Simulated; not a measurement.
**H on SnAs (111)**

Aim: for SnAs, cut and relax a (111) slab, then compare the adsorption sites of H.

The COD entry's cell or inner coordinates are ideal or old and differ from later refinements, so a difference from it is no clean test against experiment.

Program: an electronic-structure code. Level of theory: DFT PBE, scalar-relativistic, plane waves, PAW. These are calculated values, not measurements.

### 1 The structure to begin with

The structure is cubic, space group Fm-3m (No. 225). Conventional cell: a = 5.802 Å, b = 5.802 Å, c = 5.802 Å, α = 90.00°, β = 90.00°, γ = 90.00°. Sn (site symmetry m-3m) is surrounded by 6 As at 2.90 Å. As (site symmetry m-3m) is surrounded by 6 Sn at 2.90 Å.

Structure file:

```xyz
2
Lattice="0.0000 2.9012 2.9012 2.9012 0.0000 2.9012 2.9012 2.9012 0.0000" Properties=species:S:1:pos:R:3 pbc="T T T"
Sn    0.0000    0.0000    0.0000
As    2.9012    2.9012    2.9012
```

It is the result of an earlier relaxation at this level (volume 24.42 Å³/atom; gap on the mesh: none (metal)).

### 2 The slab

Miller indices refer to the conventional cell of the relaxed bulk, Fm-3m (No. 225): a = 5.802 Å, b = 5.802 Å, c = 5.802 Å, α = 90.00°, β = 90.00°, γ = 90.00°.

A (111) slab, 8.4 Å thick as cut, with 17 Å of vacuum; its outer planes are Sn (top) and As (bottom).

The slab as cut. Its planes from the bottom up:

| plane | atoms per cell | height over the lowest (Å) |
| --- | --- | --- |
| 1 | As | 0.00 |
| 2 | Sn | 1.68 |
| 3 | As | 3.35 |
| 4 | Sn | 5.03 |
| 5 | As | 6.70 |
| 6 | Sn | 8.38 |

### 3 The clean surface, relaxed

input.yaml

```yaml
crystal:
  lattice:
    - [4.1029708551, 0.0, 0.0]
    - [-2.0514854276, 3.5532769915, 0.0]
    - [0.0, 0.0, 25.3751541872]
  atoms:
    - { symbol: As, position: [0.3333333333, 0.6666666667, 0.334973334] }
    - { symbol: Sn, position: [0.6666666667, 0.3333333333, 0.4009840004] }
    - { symbol: As, position: [0.0, 0.0, 0.4669946668] }
    - { symbol: Sn, position: [0.3333333333, 0.6666666667, 0.5330053332] }
    - { symbol: As, position: [0.6666666667, 0.3333333333, 0.5990159996] }
    - { symbol: Sn, position: [0.0, 0.0, 0.665026666] }
basis:
  ecutwfc: 420
kpoints:
  mp_grid: { grid: [9, 9, 1] }
hamiltonian:
  xc: pbe
scf:
  occupations: { method: gaussian, width: 0.1 }
output:
  forces: true
  eigenvalues: true
  write_density: true
  write_potential: true
  elf: true
  volumetric_format: npy
relax:
  adjacent_minimum: "off"
  f_tol: 0.03
  max_steps: 70
  constraints: [{ sites: [0, 1, 2] }]
efield:
  axis: 3
  dipole_correction: true
  ramp_width: 0.04
```

Launch:

```
$ dft run input.yaml --threads 2 --pin off --max-ram 6144MiB --backend cpu --events-out ev --progress --plain --runs-dir out
```

The log of the run:

```text
Warning: RAYON_NUM_THREADS=2 ignored (pool sized by the plan → 2); use --threads N
Engine: dft, aarch64-unknown-linux-gnu
Pseudopotentials: kind: paw
Pseudopotential: As, paw, valence charge 15, recommended cutoff 420 eV (normal), As.paw
Pseudopotential: Sn, paw, valence charge 14, recommended cutoff 420 eV (normal), Sn.paw
Functional definition: PBE
  parameter kappa = 0.804
  parameter beta = 0.06672455060314922
  exchange = pbe_x(kappa = kappa, mu = beta*pi^2/3)
  correlation = pbe_c(beta = beta)
Crystal: 6 atoms, lattice volume = 369.944 Å³
Basis set: ecut = 420 eV, 7129 PW (Γ), exchange–correlation on 60×60×360 points (8 copies of the dense FFT grid, shifted against one another)
Bands: 53, of which v1, the nominal top of the filled ones, is band 44 counted from 1 (43 counted from 0)
Symmetry: 6 space group operations
Space group: P3m1 (ITA 156), of the structure as read, at distance tolerance 7.2e-5 Å
k-points: 12 of 81 (time reversal used)
Non-local potential: As, projectors of the file, l = 0: 2, l = 1: 2, l = 2: 3, l = 3: 1
Non-local potential: Sn, projectors of the file, l = 0: 2, l = 1: 2, l = 2: 2, l = 3: 2
PAW form: soft (Blöchl's): semilocal exchange-correlation on the pseudo side does not see the compensation charge
PAW one-centre angular grid: As, 590 points (default); XC on 64 Gauss nodes
PAW one-centre angular grid: Sn, 590 points (default); XC on 64 Gauss nodes
Initial density: superposition of atomic densities (neutral atoms: chi_scale 0, normalization atom), corrected by the library's trained network
Initial wavefunctions: pseudopotential atomic-orbital guess
Functional: x = pbe(κ = 0.804, μ = 0.2195149727645171), c = pbe(β = 0.06672455060314922)
SCF iter   1: F=—  HF=-32640.153861 eV  |F-HF|=—  |Δ(HF+E_count)|=         —  Δρ=1.62e-3  dr2=7.15e-2  ethr=1.77e-3  p=0.111 e·Å  D=5.41e-2 V/Å  ΔV_dip=-1.37 eV  dr2_dipole=3.41e-2  V_vac-E_F(+/−)=3.96/5.33 eV  ⟨swp⟩=10.5  Hψ=2814  notcnv=0  defer=2
efield: sawtooth ramp at fractional position 0.9800 (placed from the atoms, in the widest stretch of the axis that holds none; the zero of the levels goes with the place), width 0.0400; the density the first Hamiltonian is built on has a dipole p = 0.111 e·Å; the dipole correction subtracts the counter field D = 5.41e-2 V/Å, which shifts the + side's vacuum level by -1.37 eV against the − side's; the planar-averaged density in the ramp window peaks in size at 5.7e-6 e/Å³
preconditioner: auto → LDOS  [insulator: Δε(μ)=0.147 eV  Ē_g=16.597 eV  σ=0.100 eV  W_gap=0.68  n_scr=70 (ndim 8)  ℏωp=14.6 eV  f_vac=0.542  D(μ)=2.05/eV (n_scr^D=8)  ε∞_Penn≈1.8  β→1.0]
SCF iter   2: F=—  HF=-32640.154698 eV  |F-HF|=—  |Δ(HF+E_count)|=   8.37e-4  Δρ=1.20e-3  dr2=4.02e-2  ethr=8.21e-5  p=0.090 e·Å  D=4.40e-2 V/Å  ΔV_dip=-1.12 eV  dr2_dipole=8.81e-3  V_vac-E_F(+/−)=4.28/5.40 eV  ⟨swp⟩=2.1  Hψ=1113  notcnv=0  defer=45
SCF iter   3: F=—  HF=-32640.149295 eV  |F-HF|=—  |Δ(HF+E_count)|=   5.40e-3  Δρ=3.16e-4  dr2=1.43e-3  ethr=4.62e-5  p=0.101 e·Å  D=4.96e-2 V/Å  ΔV_dip=-1.26 eV  dr2_dipole=1.71e-4  V_vac-E_F(+/−)=4.15/5.40 eV  ⟨swp⟩=2.0  Hψ=872  notcnv=0  defer=45
SCF iter   4: F=—  HF=-32640.149161 eV  |F-HF|=—  |Δ(HF+E_count)|=   1.34e-4  Δρ=7.79e-5  dr2=6.18e-5  ethr=1.64e-6  p=0.100 e·Å  D=4.91e-2 V/Å  ΔV_dip=-1.25 eV  dr2_dipole=1.03e-5  V_vac-E_F(+/−)=4.17/5.41 eV  ⟨swp⟩=2.2  Hψ=912  notcnv=0  defer=34
iter 5 did not close the SCF: its close was put off for the readings that it lacked (scf_convergence_deferred on its scf_iter line)
SCF iter   5: F=-32640.149157 eV  HF=-32640.149160 eV  |F-HF|=2.87e-6  |Δ(HF+E_count)|=   8.94e-7  Δρ=2.39e-5  dr2=6.05e-6  ethr=7.11e-8  p=0.101 e·Å  D=4.92e-2 V/Å  ΔV_dip=-1.25 eV  dr2_dipole=9.36e-9  V_vac-E_F(+/−)=4.17/5.41 eV  ⟨swp⟩=2.0  Hψ=1120  notcnv=0  defer=29
SCF iter   6: F=-32640.149161 eV  HF=-32640.149161 eV  |F-HF|=3.72e-8  |Δ(HF+E_count)|=   9.47e-7  Δρ=9.54e-6  dr2=5.27e-7  ethr=6.95e-9  p=0.101 e·Å  D=4.92e-2 V/Å  ΔV_dip=-1.25 eV  dr2_dipole=2.10e-8  V_vac-E_F(+/−)=4.17/5.41 eV  ⟨swp⟩=20.3  Hψ=5680  notcnv=0
SCF 1 converged in 6 iterations: F = -32640.149161 eV  dr2 = 5.27e-7
relax step   1: F+E_penalty+E_count = -32640.14916092 eV  Δ(F+E_penalty+E_count) = +0.000e0 eV  max|allowed force component| = 8.281e-1 eV/Å  Δτ_max = 0.0000 Å  (6 SCF iters, dr2 threshold 2.25e-5 eV, accepted)
[... 11 lines left out ...]
relax step   2: F+E_penalty+E_count = -32640.23480150 eV  Δ(F+E_penalty+E_count) = -8.564e-2 eV  max|allowed force component| = 2.548e-1 eV/Å  Δτ_max = 0.1906 Å  (5 SCF iters, dr2 threshold 4.29e-5 eV, accepted)
[... 8 lines left out ...]
relax step   3: F+E_penalty+E_count = -32640.24056066 eV  Δ(F+E_penalty+E_count) = -5.759e-3 eV  max|allowed force component| = 1.798e-1 eV/Å  Δτ_max = 0.0483 Å  (5 SCF iters, dr2 threshold 4.06e-6 eV, accepted)
[... 7 lines left out ...]
relax step   4: F+E_penalty+E_count = -32640.24372221 eV  Δ(F+E_penalty+E_count) = -3.162e-3 eV  max|allowed force component| = 1.122e-2 eV/Å  Δτ_max = 0.0377 Å  (4 SCF iters, dr2 threshold 3.06e-6 eV, accepted)
[... 7 lines left out ...]
relax step   5: F+E_penalty+E_count = -32640.24372415 eV  Δ(F+E_penalty+E_count) = -1.934e-6 eV  max|allowed force component| = 1.157e-2 eV/Å  Δτ_max = 0.0000 Å  (3 SCF iters, accepted)
WARN: The output density's exchange-correlation potential varies sharply where the density is thin. Do not read a vacuum level from v_tot or v_xc, or from such a field of the output density. On a cell that repeats whose density bears no net charge and no dipole along the vacuum's axis use v_es (v_loc + v_h of the components); under efield.dipole_correction with no amplitude use v_es + v_field, which holds any external_charges[].barrier, or the levels of the report's work_function block, which leave it out; under a non-zero efield.amplitude the vacuum is tilted and has no level; on a cell that repeats and bears such a dipole with no correction it is tilted too, and efield.dipole_correction with no amplitude gives each side of its ramp a level where efield: is served; in a cell that repeats whose density bears a net charge (total_charge, or a fill off its count) it is curved and has none; of a slab under crystal.periodic whose density bears no net charge use v_es, which has a level on each side, short of where the two are joined; of another it falls or rises all the way out and has none; of a slab beside external_charges read slab_vacuum_level instead, which it has where they leave it neutral. The grid or the basis barely resolves most such structure, and the values can differ between equally converged runs; as a rule a tighter scf.convergence.dr2_threshold does not remove it. Where the density itself ripples (under the LDA too) a higher basis.ecutwfc lessens it. The files hold the spikes' plane waves up to the density's cutoff. Files: v_tot_of_output_density and the like, and their columns of v_z.tsv (output.write_potential); v_xc_of_output_density and the like, and their columns of v_comp_z.tsv (output.write_potential_components). Measured: with its Gaussian average of σ = 0.25 Å subtracted twice, the exchange-correlation potential is over 0.1 eV at 1 of the grid points where the equally averaged density (valence and model cores) is under 1e-3 e/Å³, and 0.103 eV at the most among them, at an averaged density of 3.8e-9 e/Å³. The input density's (outcome.potential() and, of a run that writes arrays, v_tot and v_xc) is over 0.1 eV, so measured, at 13 points of its own thin density, 0.125 eV at the most. See output.write_potential in the manual, Limitations
SCF converged after 3 iterations
Free energy (F): -32640.243724 eV
Harris-Foulkes:  -32640.243724 eV  (|F-HF|=2.64e-8)
Internal energy: -32640.235968 eV  (E = F + TS)
E sigma→0 (E₀):  -32640.239846 eV
Entropy (-TS):   -0.007757 eV (-1.293 meV/atom)
Fermi energy:    1.059368 eV
Dipole field:    D = 0.041793 V/Å  (p = 0.085444 e·Å, saw-weighted, corrected)
Work function:   Φ+ = 4.4017 eV   Φ− = 5.4622 eV
Levels:          The Fermi level and band energies are counted from a zero that moves with the ramp; work functions are not
--- Per-component energies (eV) ---
  E_band       = -1727.467363
  E_kinetic    = 861.165558
  E_local      = -79334.881987  (includes V_loc(G=0)·N_el)
  E_nonlocal   = -2109.833515
  E_hartree    = 39871.301224
  E_xc         = -1381.784364
  E_vxc        = -520.756202  (∫ρ·V_xc dr)
  E_paw        = -17912.032266  (= ΣΔE_a)
  E_vpaw       = -365.699739  (= ΣTr[D̂ρ^β])
  E_aug_tail   = 0.000024  (compensation charges beyond the density's cutoff)
  E_efield     = 0.001786  (sawtooth field / dipole correction)
  E_vefield    = -0.051080  (∫n·V_field dr)
  E_ewald      = 27365.827573
  E_smearing   = -0.007757  (= −TS)
  E_closure    = 0.000000  (closes the sum)
  Σ components = -32640.243724   (vs F -32640.243724, Δ=0.00e0)
--- Forces (eV/Å), atoms counted from 1 ---
  atom   1  As     0.00000000     0.00000000     0.91503983
  atom   2  Sn    -0.00000000    -0.00000000    -1.33076318
  atom   3  As     0.00000000     0.00000000     0.41812695
  atom   4  Sn    -0.00000000    -0.00000000    -0.00146049
  atom   5  As     0.00000000     0.00000000     0.01060148
  atom   6  Sn     0.00000000     0.00000000    -0.01157301
  max |Σ_I F_I| component: 2.84e-5 eV/Å
--- Band table (eV; the first three rows and the last of 12) ---
  k-point 0: bands = ["-34.1965", "-34.1965", "-34.1931", "-34.1884", "-34.1884", "-34.1139", "-34.1134", "-34.1134", "-34.0983", "-34.0983", "-34.0285", "-34.0285", "-33.9772", "-33.9772", "-33.9588", "-20.2922", "-20.2922", "-20.2886", "-20.2769", "-20.2769", "-20.1207", "-20.1207", "-20.1169", "-20.1169", "-20.1141", "-20.0986", "-20.0986", "-20.0868", "-20.0859", "-20.0859", "-11.1918", "-10.5486", "-9.3671", "-6.2906", "-4.5237", "-2.7486", "0.3496", "0.3496", "0.5324", "0.5548", "0.5548", "1.4534", "1.4837", "1.4837", "2.0051", "2.9732", "3.3055", "3.3055", "3.9869", "4.5648", "4.5648", "5.1151", "5.5945"]
[... 3 lines left out ...]
--- Relaxed structure (5 steps of the walk, 5 accepted, 0 SCFs on fresh bases) ---
  F+E_penalty+E_count = -32640.24372415 eV   max|allowed force component| = 1.157e-2 eV/Å
  atoms:
    - { symbol: As, position: [0.3333333333333333, 0.6666666666666666, 0.334973334] }
    - { symbol: Sn, position: [0.6666666666666667, 0.33333333333333326, 0.40098400039999993] }
    - { symbol: As, position: [0.0, 0.0, 0.4669946668] }
    - { symbol: Sn, position: [0.3333333333333333, 0.6666666666666666, 0.5317040218030825] }
    - { symbol: As, position: [0.6666666666666667, 0.33333333333333326, 0.6082817304602502] }
    - { symbol: Sn, position: [5.6218601907950645e-19, 2.8109300953975173e-19, 0.6671538812598035] }
```

It took 60 s on 2 threads of an Arm CPU, shared host; peak memory 0.66 GiB.

Relaxation path:

```
step  E - E(step 1) (eV/cell)  largest force component (eV/Å)
   1                   0.0000                          0.8281
   2                  -0.0856                          0.2548
   3                  -0.0914                          0.1798
   4                  -0.0946                          0.0112
   5                  -0.0946                          0.0116
```

Step 1 is the start.

The cell repeats along c, and a dipole correction in the vacuum removes the field between the copies.

Atoms 1, 2, 3 (counted from 1; the input counts from 0) are held at their places.

Read from this run: work function 4.40 eV (top face), 5.46 eV (bottom face); dipole along +c 0.085 e·Å per cell.

Plane-averaged electrostatic potential energy of an electron across the slab, counted from the Fermi level:

(z (Å), V (eV)): (2.54, 5.46), (2.82, 5.46), (3.38, 5.46), (3.67, 5.46), (4.23, 5.46), (4.51, 5.46), (5.08, 5.46), (5.36, 5.46), (5.92, 5.43), (6.20, 5.40), (6.77, 5.18), (7.05, 4.85), (7.61, 2.51), (7.89, 0.42), (8.46, 0.14), (8.74, -0.62), (9.30, -2.39), (9.59, -2.33), (9.87, -1.18), (10.43, -1.11), (10.71, -2.59), (11.28, -2.39), (11.56, -1.37), (12.12, -1.40), (12.41, -2.58), (12.97, -2.74), (13.25, -1.24), (13.82, -1.44), (14.10, -2.12), (14.66, -0.89), (14.94, -1.30), (15.51, -0.82), (15.79, -2.25), (16.07, -4.03), (16.63, -1.82), (16.92, -0.50), (17.48, -1.74), (17.76, -0.21), (18.33, 3.23), (18.61, 3.82), (19.17, 4.26), (19.45, 4.33), (20.02, 4.38), (20.30, 4.39), (20.86, 4.40), (21.15, 4.40), (21.71, 4.40), (21.99, 4.40), (22.56, 4.40), (22.84, 4.40)

Density in a lattice plane of the grid's cell (edges 4.10 and 25.38 Å, at 0.000 of the third edge), which holds As and Sn.

Ten even steps from '0' (0.00 e/Å³) to '9' (9.69 e/Å³):
```
000000
000000
000000
000000
000000
100000
710001
000000
000000
000000
910001
000000
000000
000000
000000
000000
000000
000000
000000
000000
```
Columns run along the first of these edges and rows up along the second, over one cell in 6 and 20 even steps from the bottom left corner. Atoms in the plane (fractional): As at (0.00, 0.47), Sn at (0.00, 0.67).

ELF in the same plane.

Ten even steps from ' ' (0.00) to '@' (0.79):
```
            
            
            
..          
@@%%..  ..%%
==++**  **++
  --======--
..::**##**::
  ..--==--..
##%%==--==%%
==%%++::++%%
....--==--..
  ..**%%**..
  ..**%%**..
      ..    
            
            
            
            
            
```
Columns run along the first of these edges and rows up along the second, over one cell in 6 and 20 even steps from the bottom left corner. Atoms in the plane (fractional): As at (0.00, 0.47), Sn at (0.00, 0.67).

Both are smooth fields of the valence electrons: close to the nuclei they are not physical.

Outside the cores ELF peaks at 0.86 beside As, off the lines to its neighbours, 1.3 Å from As; 0.83 outside the outer layer, 1.9 Å from Sn; 0.71 on the As–Sn line, 1.1 Å from As.

(Part 1 of 3 ends here.)
